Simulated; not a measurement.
# LaI2: response to strain

LaI2 is deformed so: equal xx and yy strain of +1 %. What stress and forces result, by LAPW, PAW and all-electron datasets made for the crystal?

Method: DFT PBEsol, scalar-relativistic.

## (1) The starting structure

Symmetry: I4/mmm, No. 139, tetragonal system. Conventional cell: a = 3.922 Å, b = 3.922 Å, c = 13.970 Å, α = 90.00°, β = 90.00°, γ = 90.00°. La (site symmetry 4/mmm) has 8 I at 3.35 Å in its first shell of neighbours. I (site symmetry 4mm) has 4 La at 3.35 Å in its first shell of neighbours.

Structure file:

```cif
data_structure
_symmetry_space_group_name_H-M 'P 1'
_symmetry_Int_Tables_number 1
_cell_length_a 7.5154
_cell_length_b 7.5154
_cell_length_c 7.5154
_cell_angle_alpha 149.749
_cell_angle_beta 149.749
_cell_angle_gamma 43.309
_cell_volume 107.44
loop_
_atom_site_label
_atom_site_type_symbol
_atom_site_fract_x
_atom_site_fract_y
_atom_site_fract_z
_atom_site_occupancy
La1 La 0.00000 0.00000 0.00000 1
I1 I 0.36500 0.36500 0.00000 1
I2 I 0.63500 0.63500 0.00000 1
```

Atoms are numbered in the order of the input: La1, I2, I3.

## (2) After the deformation

Space group I4/mmm before, I4/mmm after.

## (3) Full-potential LAPW

input.yaml reads:

```yaml
crystal:
  lattice:
    - [-1.98061, 1.98061, 6.985]
    - [1.98061, -1.98061, 6.985]
    - [1.98061, 1.98061, -6.985]
  atoms:
    - { symbol: La, position: [0.0, 0.0, 0.0] }
    - { symbol: I, position: [0.365, 0.365, 0.0] }
    - { symbol: I, position: [0.635, 0.635, 0.0] }
kpoints:
  mp_grid: { grid: [9, 9, 9] }
  band_path:
    path:
      - [0.0, 0.0, 0.0]
      - [0.0, 0.0, 0.5]
      - [0.25, 0.25, 0.25]
      - [0.0, 0.5, 0.0]
      - [0.0, 0.0, 0.0]
      - [0.5, 0.5, -0.5]
      - [0.2701004196, 0.7298995804, -0.2701004196]
      - [-0.2701004196, 0.2701004196, 0.2701004196]
      - [0.0, 0.0, 0.0]
    npoints: 5
scf:
  occupations: { method: fermi_dirac, width: 0.02 }
hamiltonian:
  xc: pbesol
  pseudopotentials: { kind: all_electron, lapw: { basis_error: 0.001 } }
output:
  forces: true
  stress: true
  eigenvalues: true
```

Command:

```bash
dft run input.yaml --threads 1 --pin off --max-ram 4096MiB --backend cpu --events-out ev --progress --plain --runs-dir out
```

What it wrote (excerpt; [...] marks lines left out):

```text
LAPW: plane waves up to 6.128 Å⁻¹, error target 1.0e-3 eV per atom; small_component_spin mean_spin; I in spheres of 1.676 Å, 25 of its electrons in bands, Dirac shells []; La in spheres of 1.700 Å, 29 of its electrons in bands, Dirac shells []
[...]
Pseudopotentials: kind: all_electron
Pseudopotential: La, LAPW, valence charge 29, Koelling and Harmon's equation, gaussian nucleus
Pseudopotential: I, LAPW, valence charge 25, Koelling and Harmon's equation, gaussian nucleus
Functional definition: PBEsol
[...]
Crystal: 3 atoms, lattice volume = 109.603 Å³
Basis set: ecut = 143.0857786201804 eV, 417 PW (Γ), FFT grids on a1+a3, a2+a3, a3, exchange–correlation at level 2
Bands: 48, of which v1, the nominal top of the filled ones, is band 40 counted from 1 (39 counted from 0)
Symmetry: 16 space group operations
Space group: I4/mmm (ITA 139), of the structure as read, at distance tolerance 4.8e-5 Å
k-points: 75 of 729
[...]
SCF iter   1: F=—  HF=-618146.749046 eV  |F-HF|=—  |Δ(HF+E_count)|=         —  Δρ=1.45e-2  dr2=1.76e0  ethr=2.22e-3  ⟨swp⟩=2.0  Hψ=22414  notcnv=0
[...]
the basis was enlarged: its passes take 333.8 KiB over the memory plan, 1 of 1 planned eigensolver slots
[...]
SCF iter   8: F=-618146.345200 eV  HF=-618146.345200 eV  |F-HF|=3.69e-8  |Δ(HF+E_count)|=   3.05e-7  Δρ=6.40e-6  dr2=1.94e-8  ethr=4.35e-10  ⟨swp⟩=2.7  Hψ=11250  notcnv=0
[...]
NSCF: frozen V_eff on 41 k-points
SCF converged after 8 iterations
Free energy (F): -618146.345200 eV
[...]
E sigma→0 (E₀):  -618146.344481 eV
Entropy (-TS):   -0.001438 eV (-0.479 meV/atom)
Fermi energy:    11.815366 eV
[...]
--- Forces (eV/Å), atoms counted from 1 ---
  atom   1  La     0.00000000     0.00000000     0.00000000
  atom   2  I      0.00000000     0.00000000     0.25116860
  atom   3  I     -0.00000000    -0.00000000    -0.25116860
[...]
--- Stress (GPa, compression-positive) ---
       -2.288856      -0.000000       0.000000
       -0.000000      -2.288856       0.000000
        0.000000       0.000000      -1.307165
  P = ⅓ Tr σ = -1.9616 GPa (-19.616 kbar)
--- Band table (eV; the first three rows and the last of 75) ---
[...]
```

It took 56 s on 1 thread of AMD EPYC 7R43 (Zen 3), shared host; peak memory 0.57 GiB.

Read from it: pressure -1.96 GPa; no gap; largest force 0.251 eV/Å.

## (4) PAW on the default files

input.yaml reads:

```yaml
crystal:
  lattice:
    - [-1.98061, 1.98061, 6.985]
    - [1.98061, -1.98061, 6.985]
    - [1.98061, 1.98061, -6.985]
  atoms:
    - { symbol: La, position: [0.0, 0.0, 0.0] }
    - { symbol: I, position: [0.365, 0.365, 0.0] }
    - { symbol: I, position: [0.635, 0.635, 0.0] }
kpoints:
  mp_grid: { grid: [9, 9, 9] }
scf:
  occupations: { method: fermi_dirac, width: 0.02 }
hamiltonian:
  xc: pbesol
  pseudopotentials: { kind: paw }
output:
  forces: true
  stress: true
  eigenvalues: true
  efg: { contact_densities: true }
```

Command:

```bash
dft run input.yaml --threads 1 --pin off --max-ram 4096MiB --backend cpu --events-out ev --progress --plain --runs-dir out
```

What it wrote (excerpt; [...] marks lines left out):

```text
[...]
I, La: output.efg is read without spin–orbit coupling, which moves field gradients at and beside such atoms by some per cent and up to a factor of two; PAW files take it under magnetization.noncollinear and magnetization.spin_orbit
[...]
Pseudopotentials: kind: paw
Pseudopotential: La, paw, valence charge 11, recommended cutoff 420 eV (normal)
Pseudopotential: I, paw, valence charge 17, recommended cutoff 420 eV (normal)
Functional definition: PBEsol
[...]
Crystal: 3 atoms, lattice volume = 109.603 Å³
Basis set: ecut = 420 eV, 2179 PW (Γ), FFT grids on a1+a3, a2+a3, a3, exchange–correlation on 54×54×108 points (8 copies of the dense FFT grid, shifted against one another)
Bands: 27, of which v1, the nominal top of the filled ones, is band 23 counted from 1 (22 counted from 0)
Symmetry: 16 space group operations
[...]
  atom   2  I      0.00000000     0.00000000     0.25354505
  atom   3  I     -0.00000000     0.00000000    -0.25354505
[...]
--- Stress (GPa, compression-positive) ---
       -2.305888       0.000000      -0.000000
        0.000000      -2.305888      -0.000000
       -0.000000       0.000000      -1.325126
  P = ⅓ Tr σ = -1.9790 GPa (-19.790 kbar)
--- PAW observables at the nuclei: V_zz in 10²¹ V/m², potentials from the cell's mean, atoms counted from 1 ---
  atom   1  La V_zz =    +7.042201   η = 0.0000   by run symmetry: allowed
            electrostatic potential = -9873.065628 V   contact ρ = 2244004.623054 e/Å³
  atom   2  I  V_zz =    -4.563240   η = 0.0000   by run symmetry: allowed
            electrostatic potential = -8889.852400 V   contact ρ = 1601680.200820 e/Å³
  atom   3  I  V_zz =    -4.563240   η = 0.0000   by run symmetry: allowed
            electrostatic potential = -8889.852400 V   contact ρ = 1601680.200820 e/Å³
--- Band table (eV; the first three rows and the last of 75) ---
[... band rows left out ...]
[...]
```

Run time: 17 s. Hardware: 1 thread of AMD EPYC 7R43 (Zen 3), shared host; peak memory 0.59 GiB.

Result: pressure -1.98 GPa; no gap; largest force 0.254 eV/Å; Vzz La1 7.04 (η = 0.00), I2 -4.56 (η = 0.00) (10²¹ V/m²).

## (5) All-electron PAW on datasets made for the crystal

input.yaml: that of step 4 with these lines changed.

```diff
@@ -15,3 +15,3 @@
   xc: pbesol
-  pseudopotentials: { kind: paw }
+  pseudopotentials: { kind: all_electron, datasets: crystal }
 output:
```

Command:

```bash
dft run input.yaml --threads 1 --pin off --max-ram 4096MiB --backend cpu --events-out ev --progress --plain --runs-dir out
```

What it wrote (excerpt; [...] marks lines left out):

```text
[...]
band count auto-derived: 26 (N_el = 25.0; filled up to band 13; 17 by the electrons, moments and atoms)
I, La: output.efg is read without spin–orbit coupling, which moves field gradients at and beside such atoms by some per cent and up to a factor of two; PAW files take it under magnetization.noncollinear and magnetization.spin_orbit
[...]
Pseudopotentials: kind: all_electron
Pseudopotential: La, paw, valence charge 11, recommended cutoff 260 eV (normal), Koelling and Harmon's equation, gaussian nucleus
Pseudopotential: I, paw, valence charge 17, recommended cutoff 260 eV (normal), Koelling and Harmon's equation, gaussian nucleus
Functional definition: PBEsol
[...]
Crystal: 3 atoms, lattice volume = 109.603 Å³
Basis set: ecut = 260 eV, 1063 PW (Γ), FFT grids on a1+a3, a2+a3, a3, exchange–correlation on 48×48×80 points (8 copies of the dense FFT grid, shifted against one another)
[...]
  atom   3  I      0.00000000     0.00000000    -0.25113376
[...]
--- Stress (GPa, compression-positive) ---
       -2.291206       0.000000      -0.000000
        0.000000      -2.291206      -0.000000
       -0.000000       0.000000      -1.309781
  P = ⅓ Tr σ = -1.9641 GPa (-19.641 kbar)
  It holds what live shells' own plane waves past their cutoff add
--- PAW observables at the nuclei: V_zz in 10²¹ V/m², potentials from the cell's mean, atoms counted from 1 ---
  atom   1  La V_zz =    +7.265694   η = 0.0000   by run symmetry: allowed
            electrostatic potential = -9870.941204 V   contact ρ = 2243553.171477 e/Å³
  atom   2  I  V_zz =    -4.587473   η = 0.0000   by run symmetry: allowed
            electrostatic potential = -8887.840937 V   contact ρ = 1601474.297088 e/Å³
  atom   3  I  V_zz =    -4.587473   η = -0.0000   by run symmetry: allowed
            electrostatic potential = -8887.840937 V   contact ρ = 1601474.297088 e/Å³
--- Band table (eV; the first three rows and the last of 75) ---
[... band rows left out ...]
[...]
```

It took 37 s on 1 thread of AMD EPYC 7R43 (Zen 3), shared host; peak memory 0.96 GiB.

In short: pressure -1.96 GPa; no gap; largest force 0.251 eV/Å; Vzz La1 7.27 (η = 0.00), I2 -4.59 (η = 0.00) (10²¹ V/m²).

## (6) Side by side

Stress (GPa, compression positive):

```csv
method,xx,yy,zz,yz,xz,xy
LAPW,-2.29,-2.29,-1.31,0.00,0.00,0.00
PAW,-2.31,-2.31,-1.33,0.00,0.00,0.00
crystal datasets,-2.29,-2.29,-1.31,0.00,0.00,0.00
```

Forces (eV/Å):

```csv
atom,LAPW x,LAPW y,LAPW z,PAW x,PAW y,PAW z,crystal datasets x,crystal datasets y,crystal datasets z
La1,0.000,0.000,0.000,0.000,0.000,0.000,0.000,0.000,0.000
I2,0.000,0.000,0.251,0.000,0.000,0.254,0.000,0.000,0.251
I3,0.000,0.000,-0.251,0.000,0.000,-0.254,0.000,0.000,-0.251
```

| method | pressure (GPa) | largest force (eV/Å) | Vzz La1 (10²¹ V/m²) | Vzz I2 (10²¹ V/m²) | SCF cycles, by the record's count |
| --- | --- | --- | --- | --- | --- |
| LAPW | -1.96 | 0.251 | – | – | 8 |
| PAW | -1.98 | 0.254 | 7.04 | -4.56 | 7 |
| crystal datasets | -1.96 | 0.251 | 7.27 | -4.59 | 9 |

## (7) Outcome

```
                                 quantity                                              value
                                 pressure  LAPW -1.96, PAW -1.98, crystal datasets -1.96 GPa
largest shear or deviatoric stress (LAPW)                                           0.65 GPa
```

What this shows: The largest part of the stress beyond the pressure is 0.65 GPa in size, in the zz component; the atoms are carried along and not relaxed. No run of the undeformed cell stands beside it, so pressure and stress hold what the given cell had before the change, as far as its symmetry allows. PAW: stress within 0.02 GPa of LAPW, forces within 3 meV/Å. Crystal datasets: stress within 0.01 GPa of LAPW, forces within 1 meV/Å. Spin-orbit coupling is left out, though the cell holds La; in elements this heavy it can shift bands and gaps by tenths of an eV.
